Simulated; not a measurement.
# GeNH₃ (triplet): correlated methods under varied settings

Aim: run GeNH₃ (triplet) at one geometry under a spread of methods and options, and see what each costs and gives.

Program: an electronic-structure code, Gaussian basis. Level of theory: the settings change from run to run. These are calculated values, not measurements.

28 further runs of the same task are left out: 15 that didn't finish, 13 set aside as unsound or not needed.

## (1) What is computed

The geometry is a PBE0/def2-TZVP stationary point (not a proven minimum). No spin-orbit coupling is included. The filled d shell of Ge may be among the frozen orbitals whatever the setting's name suggests; the logs give the count.

5 atoms, charge 0, spin multiplicity 3.

Atoms are counted from 1 here; the program's logs count them from 0.

Bond lengths: Ge1–N2 1.894 Å, Ge1–H3 1.537 Å, Ge1–H4 1.537 Å, Ge1–H5 1.537 Å. Angles: N2–Ge1–H3 108.2°, N2–Ge1–H4 108.2°, N2–Ge1–H5 108.2°, H3–Ge1–H4 110.7°, H3–Ge1–H5 110.7°, H4–Ge1–H5 110.7°.

## (2) MP2 on ROHF/cc-pVDZ

in.yaml

```yaml
crystal:
  periodic: [false, false, false]
  atoms:
    - {symbol: Ge, position_ang: [-0.279676, -0.002127, 0.000875]}
    - {symbol: N, position_ang: [1.614684, 0.012278, -0.005052]}
    - {symbol: H, position_ang: [-0.771963, 1.453501, 0.003931]}
    - {symbol: H, position_ang: [-0.751362, -0.736741, 1.265415]}
    - {symbol: H, position_ang: [-0.759290, -0.734117, -1.262204]}
basis:
  gaussian: {orbitals: cc-pVDZ}
magnetization: {spin_polarized: false, initial_magnetization: 2}
correlation: {method: mp2, electrons: outside_noble_gas}
scf: {lower_state_search: light}
```

On the command line:

```bash
> dft run in.yaml --threads 1 --pin off --events-out ev --progress --plain --max-ram 2393MiB
```

Log:

```text
Functional definition: HF
  name "HF"
  cite "Fock, Z. Phys. 61, 126 (1930) doi:10.1007/BF01340294"
  parent pbe
  exchange = exact_x
  correlation = 0
591 factors; integrals over basis functions are off by at most 8.8e-4 eV
mean field evaluation 1: about -57997.7631 eV, gradient 1.4e1 eV
mean field evaluation 2: about -57997.7664 eV, gradient 1.4e1 eV
mean field evaluation 4: about -57999.7238 eV, gradient 2.8e0 eV
mean field evaluation 8: about -57999.7559 eV, gradient 1.2e-4 eV
mean field -57999.75588948 eV, -2131.4517152917 hartree, gradient 1.3e-6 eV, S^2 2.000000; 0 other end points of the search recorded, 0 dependent functions left out
mean field evaluation 16: about -57999.9006 eV, gradient 2.0e0 eV
15 core orbitals not correlated: weight in the atoms' cores, before any rotation towards them, 0.997 or more for the frozen orbitals, at most 0.002 for the correlated occupied ones
reference -57999.75588948 eV, -2131.4517152917 hartree; 7, 5 occupied and 34, 36 virtual orbitals, 591 factors
second order -5.39216848 eV of doubles, -0.10906932 eV of singles
Total energy: -58005.25712728 eV, -2131.6538820520 hartree
```

Run time: 0.78 s. Hardware: 1 thread of Arm Neoverse V2, shared host.

## (3) CASSCF(2,6)/STO-3G

Edit in.yaml of step 2 so:

```diff
@@ -9,5 +9,5 @@
 basis:
-  gaussian: {orbitals: cc-pVDZ}
+  gaussian: {orbitals: STO-3G}
 magnetization: {spin_polarized: false, initial_magnetization: 2}
-correlation: {method: mp2, electrons: outside_noble_gas}
-scf: {lower_state_search: light}
+correlation: {active_space: {window: {electrons: 2, orbitals: 6}, states: [{multiplicity: 3, weights: [1, 1, 0.5]}]}}
+accuracy: high
```

Same command.

Log:

```text
Functional definition: HF
  name "HF"
  cite "Fock, Z. Phys. 61, 126 (1930) doi:10.1007/BF01340294"
  parent pbe
  exchange = exact_x
  correlation = 0
387 factors; integrals over basis functions are off by at most 3.1e-9 eV
mean field evaluation 1: about -57338.9174 eV, gradient 1.1e1 eV
mean field evaluation 2: about -57338.9372 eV, gradient 1.1e1 eV
mean field evaluation 4: about -57340.0824 eV, gradient 1.0e0 eV
mean field evaluation 8: about -57340.0908 eV, gradient 4.3e-6 eV
mean field -57340.09079159 eV, -2107.2094700816 hartree, gradient 5.1e-8 eV, S^2 2.000000; 0 other end points of the search recorded, 0 dependent functions left out
reference -57340.09079159 eV, -2107.2094700816 hartree; 22, 20 occupied and 4, 6 virtual orbitals, 387 factors
state -57339.89351038 eV, -2107.2022201307 hartree
state -57329.50250031 eV, -2106.8203575538 hartree
state -57329.48750110 eV, -2106.8198063432 hartree
Total energy: -57333.65590450 eV, -2106.9729923425 hartree
```

Run time: 0.33 s. Hardware: 1 thread of Arm Neoverse V2, shared host.

From the report: 36 determinants; active occupations (of the averaged states) 0.80, 0.60, 0.60, 0.00, 0.00, 0.00.

## (4) BCCD on ROHF/cc-pVDZ

Edit in.yaml of step 3 so:

```diff
@@ -9,5 +9,4 @@
 basis:
-  gaussian: {orbitals: STO-3G}
+  gaussian: {orbitals: cc-pVDZ}
 magnetization: {spin_polarized: false, initial_magnetization: 2}
-correlation: {active_space: {window: {electrons: 2, orbitals: 6}, states: [{multiplicity: 3, weights: [1, 1, 0.5]}]}}
-accuracy: high
+correlation: {method: bccd, electrons: outside_noble_gas, diis_vectors: 12}
```

Same command.

Log, shortened:

```text
Functional definition: HF
  name "HF"
  cite "Fock, Z. Phys. 61, 126 (1930) doi:10.1007/BF01340294"
  parent pbe
[...]
591 factors; integrals over basis functions are off by at most 8.8e-4 eV
[...]
mean field -57999.75588948 eV, -2131.4517152917 hartree, gradient 1.3e-6 eV, S^2 2.000000; 2 other end points of the search recorded, 0 dependent functions left out
determinant -57999.75588948 eV, -2131.4517152917 hartree, with singles and doubles -58006.37363377 eV, -2131.6949129087 hartree
determinant -57997.60036685 eV, -2131.3725012963 hartree, with singles and doubles -58004.16188297 eV, -2131.6136325661 hartree
15 core orbitals not correlated: weight in the atoms' cores, before any rotation towards them, 0.997 or more for the frozen orbitals, at most 0.002 for the correlated occupied ones
reference -57999.75588948 eV, -2131.4517152917 hartree; 7, 5 occupied and 34, 36 virtual orbitals, 591 factors
second order -5.39216848 eV of doubles, -0.10906932 eV of singles
cycle   1  -6.61364317 eV  change    4.1e-3 eV  update   5.1e-3
[...]
cycle   8  -6.61229860 eV  change    3.4e-6 eV  update   1.1e-5
Total energy: -58006.36818807 eV, -2131.6947127831 hartree
```

Run time: 2.5 s. Hardware: 1 thread of Arm Neoverse V2, shared host.

From the report: correlation -6.6123 eV; largest double amplitude 0.03.

## (5) NEVPT2(2,4)/STO-3G

Edit in.yaml of step 4 so:

```diff
@@ -9,4 +9,4 @@
 basis:
-  gaussian: {orbitals: cc-pVDZ}
+  gaussian: {orbitals: STO-3G}
 magnetization: {spin_polarized: false, initial_magnetization: 2}
-correlation: {method: bccd, electrons: outside_noble_gas, diis_vectors: 12}
+correlation: {method: sc_nevpt2, electrons: all, active_space: {window: {electrons: 2, orbitals: 4}, states: [{multiplicity: 3, weights: [1, 1, 1, 0.5]}]}}
```

Launched as before.

Log, shortened:

```text
Functional definition: HF
  name "HF"
  cite "Fock, Z. Phys. 61, 126 (1930) doi:10.1007/BF01340294"
  parent pbe
[...]
369 factors; integrals over basis functions are off by at most 3.5e-8 eV
[...]
mean field -57340.09079156 eV, -2107.2094700804 hartree, gradient 8.9e-6 eV, S^2 2.000000; 0 other end points of the search recorded, 0 dependent functions left out
reference -57340.09079156 eV, -2107.2094700804 hartree; 22, 20 occupied and 4, 6 virtual orbitals, 369 factors
state -57339.49036878 eV, -2107.1874049500 hartree
state -57329.62749313 eV, -2106.8249509555 hartree
state -57329.60230856 eV, -2106.8240254394 hartree
state -57323.07779474 eV, -2106.5842539789 hartree
state -57339.49036878 eV, -2107.1874049500 hartree; corrected -57341.39917039 eV, -2107.2575521156 hartree
state -57329.62749313 eV, -2106.8249509555 hartree; corrected -57330.99884246 eV, -2106.8753471138 hartree
state -57329.60230856 eV, -2106.8240254394 hartree; corrected -57330.98569549 eV, -2106.8748639714 hartree
state -57323.07779474 eV, -2106.5842539789 hartree; corrected -57325.83143580 eV, -2106.6854484213 hartree
Total energy: -57333.22840750 eV, -2106.9572821176 hartree
```

It took 0.9 s on 1 thread of Arm Neoverse V2, shared host.

From the report: 16 determinants; active occupations (of the averaged states) 0.71, 0.57, 0.57, 0.14.

## (6) BCCD/cc-pVDZ

Edit in.yaml of step 5 so:

```diff
@@ -9,4 +9,5 @@
 basis:
-  gaussian: {orbitals: STO-3G}
+  gaussian: {orbitals: cc-pVDZ}
 magnetization: {spin_polarized: false, initial_magnetization: 2}
-correlation: {method: sc_nevpt2, electrons: all, active_space: {window: {electrons: 2, orbitals: 4}, states: [{multiplicity: 3, weights: [1, 1, 1, 0.5]}]}}
+hamiltonian: {xc: {name: B3LYP}}
+correlation: {method: bccd, electrons: outside_noble_gas}
```

The command is unchanged.

Log, shortened:

```text
Functional definition: B3LYP
  name "B3LYP"
  cite "Stephens, Devlin, Chabalowski & Frisch, J. Phys. Chem. 98, 11623 (1994) doi:10.1021/j100096a001"
  cite "Becke, Phys. Rev. A 38, 3098 (1988) doi:10.1103/PhysRevA.38.3098"
  cite "Lee, Yang & Parr, Phys. Rev. B 37, 785 (1988) doi:10.1103/PhysRevB.37.785"
  cite "Vosko, Wilk & Nusair, Can. J. Phys. 58, 1200 (1980) doi:10.1139/p80-159"
[...]
591 factors; integrals over basis functions are off by at most 8.8e-4 eV
[...]
mean field -58053.89236726 eV, -2133.4411941553 hartree, gradient 2.5e-6 eV, S^2 2.000000; 0 other end points of the search recorded, 0 dependent functions left out
15 core orbitals not correlated: weight in the atoms' cores, before any rotation towards them, 0.997 or more for the frozen orbitals, at most 0.002 for the correlated occupied ones
reference -57999.15799759 eV, -2131.4297431700 hartree; 7, 5 occupied and 34, 36 virtual orbitals, 591 factors
second order -5.73377531 eV of doubles, -0.41824313 eV of singles
cycle   1  -6.76084340 eV  change   -6.1e-1 eV  update   6.5e-2
[...]
cycle  11  -7.02735871 eV  change   -5.4e-6 eV  update   5.9e-6
Total energy: -58006.18535630 eV, -2131.6879938393 hartree
```

It took 2.8 s on 1 thread of Arm Neoverse V2, shared host.

From the report: correlation -7.0274 eV; largest double amplitude 0.03.

## (7) CCSDT(Q)/B/STO-3G

Edit in.yaml of step 6 so:

```diff
@@ -9,5 +9,5 @@
 basis:
-  gaussian: {orbitals: cc-pVDZ}
-magnetization: {spin_polarized: false, initial_magnetization: 2}
-hamiltonian: {xc: {name: B3LYP}}
-correlation: {method: bccd, electrons: outside_noble_gas}
+  gaussian: {orbitals: STO-3G}
+magnetization: {spin_polarized: true, initial_magnetization: 2}
+hamiltonian: {xc: {name: PBE}}
+correlation: {method: ccsdt_q_b, electrons: outside_noble_gas}
```

The command is unchanged.

Log, shortened:

```text
Functional definition: PBE
  name "PBE"
  cite "Perdew, Burke & Ernzerhof, Phys. Rev. Lett. 77, 3865 (1996) doi:10.1103/PhysRevLett.77.3865"
  parent pbe
[...]
369 factors; integrals over basis functions are off by at most 3.5e-8 eV
[...]
mean field -57370.73102452 eV, -2108.3354778728 hartree, gradient 4.5e-6 eV, S^2 2.005180; 1 other end points of the search recorded, 0 dependent functions left out
15 core orbitals not correlated, not the lowest: weight in the atoms' cores, before any rotation towards them, 0.645 or more for the frozen orbitals, at most 0.307 for the correlated occupied ones
reference -57337.92154752 eV, -2107.1297518323 hartree; 7, 5 occupied and 4, 6 virtual orbitals, 369 factors
second order -1.43897163 eV of doubles, -0.29940635 eV of singles
cycle   1  -2.10218403 eV  change   -3.7e-1 eV  update   5.8e-2
[...]
cycle  14  -2.40150549 eV  change    1.1e-7 eV  update   8.8e-7
perturbative correction -0.00067004 eV, -0.0000246234 hartree
Total energy: -57340.32372304 eV, -2107.2180301545 hartree
```

Wall time 4 s (1 thread of Arm Neoverse V2, shared host).

From the report: ⟨S²⟩ of the determinant 2.005 (pure triplet: 2.00); correlation -2.4022 eV; T1 0.024; largest double amplitude 0.08. The orbitals are Kohn-Sham ones, so correlation energy and T1 don't compare with those on Hartree-Fock orbitals.

## (8) The runs in one table

Where basis and cores are those of an earlier UCCSDT(Q)/cc-pVDZ run (-58006.5477 eV), and the state is the same kind, the miss against it is given.

```tsv
level	correlated	functions	energy (eV)	from UCCSDT(Q) (meV)	time
MP2 on ROHF/cc-pVDZ	outside noble gas	56	-58005.2571	1290.6	0.78 s
CASSCF(2,6)/STO-3G (mean of several states)		26	-57333.6559		0.33 s
BCCD on ROHF/cc-pVDZ	outside noble gas	56	-58006.3682	179.5	2.5 s
NEVPT2(2,4)/STO-3G (mean of several states)	all	26	-57333.2284		0.9 s
BCCD/cc-pVDZ (on B3LYP orbitals)	outside noble gas	56	-58006.1854	362.4	2.8 s
CCSDT(Q)/B/STO-3G (on PBE orbitals)	outside noble gas	26	-57340.3237		4 s
```

## (9) What came out

```
quantity                                                value
    runs                                                    6
quickest  CASSCF(2,6)/STO-3G (mean of several states), 0.33 s
 slowest             CCSDT(Q)/B/STO-3G (on PBE orbitals), 4 s
```

Total energies in different bases, with other cores or another treatment of relativity can't be set against each other. CCSDT(Q)/B/STO-3G (on PBE orbitals) took 12 times as long as CASSCF(2,6)/STO-3G (mean of several states); the jobs differ in more than the method. Among the correlated runs with a miss given, it spans +180 to +1291 meV. Cores frozen from Kohn-Sham orbitals shift the total energy.
